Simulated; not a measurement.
# SbAs: single points about a listed cell

How do energy, forces, pressure and gap of SbAs change under moves of single atoms, random distortions, further strains and shifts, distortions that keep the symmetry? Each case is one self-consistent run.

Method: DFT PBEsol, scalar-relativistic, plane waves, PAW.

## 1. The system as given

Symmetry: R3m, No. 160, trigonal system. Conventional cell: a = 4.065 Å, b = 4.065 Å, c = 11.150 Å, α = 90.00°, β = 90.00°, γ = 120.00°. Sb (site symmetry 3m) has 3 As at 2.73 Å as nearest neighbours. Around As (site symmetry 3m) lie 3 Sb at 2.73 Å.

As a file:

```cif
data_structure
_symmetry_space_group_name_H-M 'R3m:H'
_symmetry_Int_Tables_number 160
_cell_length_a 4.0654
_cell_length_b 4.0654
_cell_length_c 11.1498
_cell_angle_alpha 90.000
_cell_angle_beta 90.000
_cell_angle_gamma 120.000
_cell_volume 159.59
loop_
_atom_site_label
_atom_site_type_symbol
_atom_site_symmetry_multiplicity
_atom_site_Wyckoff_symbol
_atom_site_fract_x
_atom_site_fract_y
_atom_site_fract_z
_atom_site_occupancy
Sb1 Sb 3 a 0.66667 0.33333 0.10423 1
As1 As 3 a 0.00000 0.00000 0.22910 1
```

The structure comes from the Materials Project (structure only).

## 2. A random distortion, cell strained

Against the listed cell: strain xx, yy, zz, yz, xz, xy = +1.5, -0.5, +5.0, -1.0, +0.7, -1.3 %; atoms moved by 0.06 Å root mean square, at most 0.06 Å.

File input.yaml:

```yaml
crystal:
  lattice:
    - [2.0746051814, 1.1029595008, 3.9044610486]
    - [-2.0526988803, 1.1547530566, 3.8761250138]
    - [0.0558076857, -2.3736702995, 3.9269089782]
  atoms:
    - { symbol: Sb, position: [0.2329697386, 0.2429662255, 0.2144077557] }
    - { symbol: As, position: [0.7670282614, 0.7570317745, 0.7855902443] }
basis:
  ecutwfc: 420
kpoints:
  mp_grid: { grid: [12, 12, 12] }
hamiltonian:
  xc: pbesol
scf:
  occupations: { method: gaussian, width: 0.1 }
output:
  forces: true
  stress: true
  eigenvalues: true
```

Log (excerpt; [...] marks lines left out):

```text
Warning: RAYON_NUM_THREADS=1 ignored (pool sized by the plan → 1); use --threads N
[...]
Pseudopotentials: kind: paw
Pseudopotential: Sb, paw, valence charge 15, recommended cutoff 420 eV (normal), Sb.paw
Pseudopotential: As, paw, valence charge 15, recommended cutoff 420 eV (normal), As.paw
Functional definition: PBEsol
[...]
Crystal: 2 atoms, lattice volume = 56.397 Å³
Basis set: ecut = 420 eV, 1107 PW (Γ), exchange–correlation on 64×64×64 points (8 copies of the dense FFT grid, shifted against one another)
Bands: 19, of which v1, the nominal top of the filled ones, is band 15 counted from 1 (14 counted from 0)
Symmetry: 1 space group operations
Space group: P1 (ITA 1), of the structure as read, at distance tolerance 3.8e-5 Å
k-points: 868 of 1728 (time reversal used)
[...]
SCF iter   1: F=—  HF=-11221.007104 eV  |F-HF|=—  |Δ(HF+E_count)|=         —  Δρ=2.85e-3  dr2=6.70e-3  ethr=1.77e-3  ⟨swp⟩=5.6  Hψ=81172  notcnv=0
[...]
SCF iter   7: F=-11221.004198 eV  HF=-11221.004198 eV  |F-HF|=3.76e-9  |Δ(HF+E_count)|=   2.53e-7  Δρ=8.54e-6  dr2=5.25e-8  ethr=3.33e-10  ⟨swp⟩=6.0  Hψ=80254  notcnv=0
[...]
SCF converged after 7 iterations
Free energy (F): -11221.004198 eV
[...]
E sigma→0 (E₀):  -11221.003219 eV
Entropy (-TS):   -0.001958 eV (-0.979 meV/atom)
Fermi energy:    8.919796 eV
[...]
--- Forces (eV/Å), atoms counted from 1 ---
  atom   1  Sb     0.00156887    -0.16670205    -0.44691194
  atom   2  As    -0.00156493     0.16669770     0.44693123
[...]
--- Stress (GPa, compression-positive) ---
       -4.654666       0.902260      -0.373668
        0.902260      -3.375036      -0.348898
       -0.373667      -0.348898      -5.546962
  P = ⅓ Tr σ = -4.5256 GPa (-45.256 kbar)
--- Band table (eV; the first three rows and the last of 868) ---
  k-point 0: bands = ["-26.9825", "-26.9794", "-26.9788", "-26.9698", "-26.9688", "-20.3649", "-20.3623", "-20.3421", "-20.3351", "-20.3331", "-4.2449", "2.9805", "6.4528", "7.3068", "7.5724", "10.8121", "11.4955", "11.7421", "14.8272"]
[...]
```

Wall time 54 s (1 thread of an x86-64 CPU, shared host); peak memory 1.1 GiB.

## 3. A single atom displaced

Against the listed cell: atom 2 (As) moved by 0.09 Å.

File input.yaml:

```yaml
crystal:
  lattice:
    - [2.0327141219, 1.1735880455, 3.7165943]
    - [-2.0327141219, 1.1735880455, 3.7165943]
    - [0.0, -2.3471760909, 3.7165943]
  atoms:
    - { symbol: Sb, position: [0.22909841, 0.22909841, 0.22909841] }
    - { symbol: As, position: [0.7651578299, 0.7864151231, 0.7820024567] }
basis:
  ecutwfc: 420
kpoints:
  mp_grid: { grid: [12, 12, 12] }
hamiltonian:
  xc: pbesol
scf:
  occupations: { method: gaussian, width: 0.1 }
output:
  forces: true
  stress: true
  eigenvalues: true
```

Log (excerpt; [...] marks lines left out):

```text
Warning: RAYON_NUM_THREADS=1 ignored (pool sized by the plan → 1); use --threads N
[...]
[... 4 set-up lines as earlier in the session ...]
[...]
Crystal: 2 atoms, lattice volume = 53.197 Å³
Basis set: ecut = 420 eV, 1027 PW (Γ), exchange–correlation on 60×60×60 points (8 copies of the dense FFT grid, shifted against one another)
Bands: 19, of which v1, the nominal top of the filled ones, is band 15 counted from 1 (14 counted from 0)
[... 2 set-up lines as earlier in the session ...]
k-points: 868 of 1728 (time reversal used)
[...]
SCF iter   1: F=—  HF=-11221.069585 eV  |F-HF|=—  |Δ(HF+E_count)|=         —  Δρ=3.05e-3  dr2=7.05e-3  ethr=1.77e-3  ⟨swp⟩=5.6  Hψ=81542  notcnv=0
[...]
SCF iter   7: F=-11221.066511 eV  HF=-11221.066511 eV  |F-HF|=5.54e-9  |Δ(HF+E_count)|=   3.89e-7  Δρ=9.26e-6  dr2=4.71e-8  ethr=3.33e-10  ⟨swp⟩=6.0  Hψ=80583  notcnv=0
[...]
SCF converged after 7 iterations
Free energy (F): -11221.066511 eV
[...]
E sigma→0 (E₀):  -11221.066047 eV
Entropy (-TS):   -0.000928 eV (-0.464 meV/atom)
Fermi energy:    9.745506 eV
[...]
--- Forces (eV/Å), atoms counted from 1 ---
  atom   1  Sb    -0.20378645    -0.07434042     0.63216658
  atom   2  As     0.20378742     0.07434079    -0.63214180
[...]
--- Stress (GPa, compression-positive) ---
        0.110920       0.464632      -0.898742
        0.464632      -0.242178      -0.321695
       -0.898742      -0.321695      -0.324160
  P = ⅓ Tr σ = -0.1518 GPa (-1.518 kbar)
--- Band table (eV; the first three rows and the last of 868) ---
  k-point 0: bands = ["-26.2059", "-26.2055", "-26.1874", "-26.1838", "-26.1764", "-19.5733", "-19.5723", "-19.5354", "-19.5325", "-19.5237", "-3.9397", "4.3018", "7.6608", "7.7650", "7.9306", "11.2839", "12.3683", "12.6740", "15.8380"]
[...]
```

Run time: 57 s. Hardware: 1 thread of an x86-64 CPU, shared host; peak memory 1.1 GiB.

Sizes of the forces (eV/Å): Sb1 0.67, As2 0.67.

## 4. A change within the space group

The change: strain xx, yy, zz, yz, xz, xy = -1.0, -1.0, -2.5, +0.0, +0.0, +0.0 %; atoms moved by 0.06 Å root mean square, at most 0.06 Å.

File input.yaml:

```yaml
crystal:
  lattice:
    - [2.0124682892, 1.1618991085, 3.6238281063]
    - [-2.0124682892, 1.1618991085, 3.6238281063]
    - [0.0, -2.323798217, 3.6238281063]
  atoms:
    - { symbol: Sb, position: [0.2237171393, 0.2237171393, 0.2237171393] }
    - { symbol: As, position: [0.7762808607, 0.7762808607, 0.7762808607] }
basis:
  ecutwfc: 420
kpoints:
  mp_grid: { grid: [12, 12, 12] }
hamiltonian:
  xc: pbesol
scf:
  occupations: { method: gaussian, width: 0.1 }
output:
  forces: true
  stress: true
  eigenvalues: true
  populations: true
```

Log (excerpt; [...] marks lines left out):

```text
Warning: RAYON_NUM_THREADS=1 ignored (pool sized by the plan → 1); use --threads N
[...]
[... 4 set-up lines as earlier in the session ...]
[...]
Crystal: 2 atoms, lattice volume = 50.841 Å³
Basis set: ecut = 420 eV, 1003 PW (Γ), exchange–correlation on 60×60×60 points (8 copies of the dense FFT grid, shifted against one another)
Bands: 19, of which v1, the nominal top of the filled ones, is band 15 counted from 1 (14 counted from 0)
Symmetry: 6 space group operations
Space group: R3m (ITA 160), of the structure as read, at distance tolerance 3.7e-5 Å
k-points: 189 of 1728 (time reversal used)
[...]
SCF converged after 7 iterations
Free energy (F): -11221.010387 eV
[...]
E sigma→0 (E₀):  -11221.010066 eV
Entropy (-TS):   -0.000643 eV (-0.321 meV/atom)
Fermi energy:    10.458409 eV
[...]
--- Forces (eV/Å), atoms counted from 1 ---
  atom   1  Sb     0.00000000    -0.00000000     1.25448388
  atom   2  As    -0.00000000    -0.00000000    -1.25445642
[...]
--- Stress (GPa, compression-positive) ---
        3.938335       0.000000      -0.000000
        0.000000       3.938335       0.000000
       -0.000000       0.000000       2.901686
  P = ⅓ Tr σ = 3.5928 GPa (35.928 kbar)
--- Band table (eV; the first three rows and the last of 189) ---
  k-point 0: bands = ["-25.5786", "-25.5786", "-25.5518", "-25.5518", "-25.5401", "-18.9390", "-18.9390", "-18.8922", "-18.8922", "-18.8804", "-3.6522", "5.2939", "8.3116", "8.3116", "8.4727", "11.8415", "13.2468", "13.2468", "16.6249"]
[...]
--- Löwdin populations: 2 sites ---
  site symbol       q [e]
     0     Sb     14.6762
     1     As     15.2447
  spilling = 0.002639 (of n_electrons = 30.000000)
```

It took 13 s on 1 thread of an x86-64 CPU, shared host; peak memory 0.53 GiB.

Site by site:

| atom | Löwdin electrons |
| --- | --- |
| Sb1 | 14.68 |
| As2 | 15.24 |

## 5. A change within a subgroup

The change: strain xx, yy, zz, yz, xz, xy = +0.4, +5.3, +7.4, +2.2, +2.1, -0.3 %; atoms moved by 0.06 Å root mean square, at most 0.06 Å.

File input.yaml:

```yaml
crystal:
  lattice:
    - [2.115040596, 1.3095138003, 4.0614330543]
    - [-1.9656330037, 1.3234175649, 3.9753272841]
    - [0.0867448095, -2.3914270676, 3.942120418]
  atoms:
    - { symbol: Sb, position: [0.2165682524, 0.2230423551, 0.2353857283] }
    - { symbol: As, position: [0.7834297476, 0.7769556449, 0.7646122717] }
basis:
  ecutwfc: 420
kpoints:
  mp_grid: { grid: [10, 10, 10] }
hamiltonian:
  xc: pbesol
scf:
  occupations: { method: gaussian, width: 0.1 }
output:
  forces: true
  stress: true
  eigenvalues: true
```

Log (excerpt; [...] marks lines left out):

```text
Warning: RAYON_NUM_THREADS=1 ignored (pool sized by the plan → 1); use --threads N
[...]
[... 4 set-up lines as earlier in the session ...]
[...]
Crystal: 2 atoms, lattice volume = 60.365 Å³
Basis set: ecut = 420 eV, 1163 PW (Γ), exchange–correlation on 64×64×64 points (8 copies of the dense FFT grid, shifted against one another)
Bands: 19, of which v1, the nominal top of the filled ones, is band 15 counted from 1 (14 counted from 0)
[... 1 set-up line as earlier in the session ...]
Space group: P1 (ITA 1), of the structure as read, at distance tolerance 3.9e-5 Å
k-points: 504 of 1000 (time reversal used)
[...]
SCF iter   1: F=—  HF=-11220.908792 eV  |F-HF|=—  |Δ(HF+E_count)|=         —  Δρ=2.62e-3  dr2=6.13e-3  ethr=1.77e-3  ⟨swp⟩=5.7  Hψ=47295  notcnv=0
[...]
SCF iter   7: F=-11220.906218 eV  HF=-11220.906218 eV  |F-HF|=1.52e-8  |Δ(HF+E_count)|=   2.53e-7  Δρ=9.86e-6  dr2=7.12e-8  ethr=3.33e-10  ⟨swp⟩=6.0  Hψ=46571  notcnv=0
[...]
SCF converged after 7 iterations
Free energy (F): -11220.906218 eV
[...]
E sigma→0 (E₀):  -11220.905593 eV
Entropy (-TS):   -0.001250 eV (-0.625 meV/atom)
Fermi energy:    7.964141 eV
[...]
--- Forces (eV/Å), atoms counted from 1 ---
  atom   1  Sb    -0.16316440    -0.06151323    -0.18004837
  atom   2  As     0.16317252     0.06152409     0.18005909
[...]
--- Stress (GPa, compression-positive) ---
       -4.121368       0.803009      -1.314063
        0.803009      -7.198318      -0.892325
       -1.314064      -0.892326      -4.595863
  P = ⅓ Tr σ = -5.3052 GPa (-53.052 kbar)
--- Band table (eV; the first three rows and the last of 504) ---
  k-point 0: bands = ["-27.8629", "-27.8620", "-27.8511", "-27.8436", "-27.8398", "-21.2356", "-21.2328", "-21.2046", "-21.1987", "-21.1920", "-4.8604", "1.9197", "5.8476", "6.4043", "6.5294", "9.2717", "10.2621", "10.7284", "13.9848"]
[...]
```

Wall time 32 s (1 thread of an x86-64 CPU, shared host); peak memory 0.86 GiB.

(Continued in part 2 of 2.)
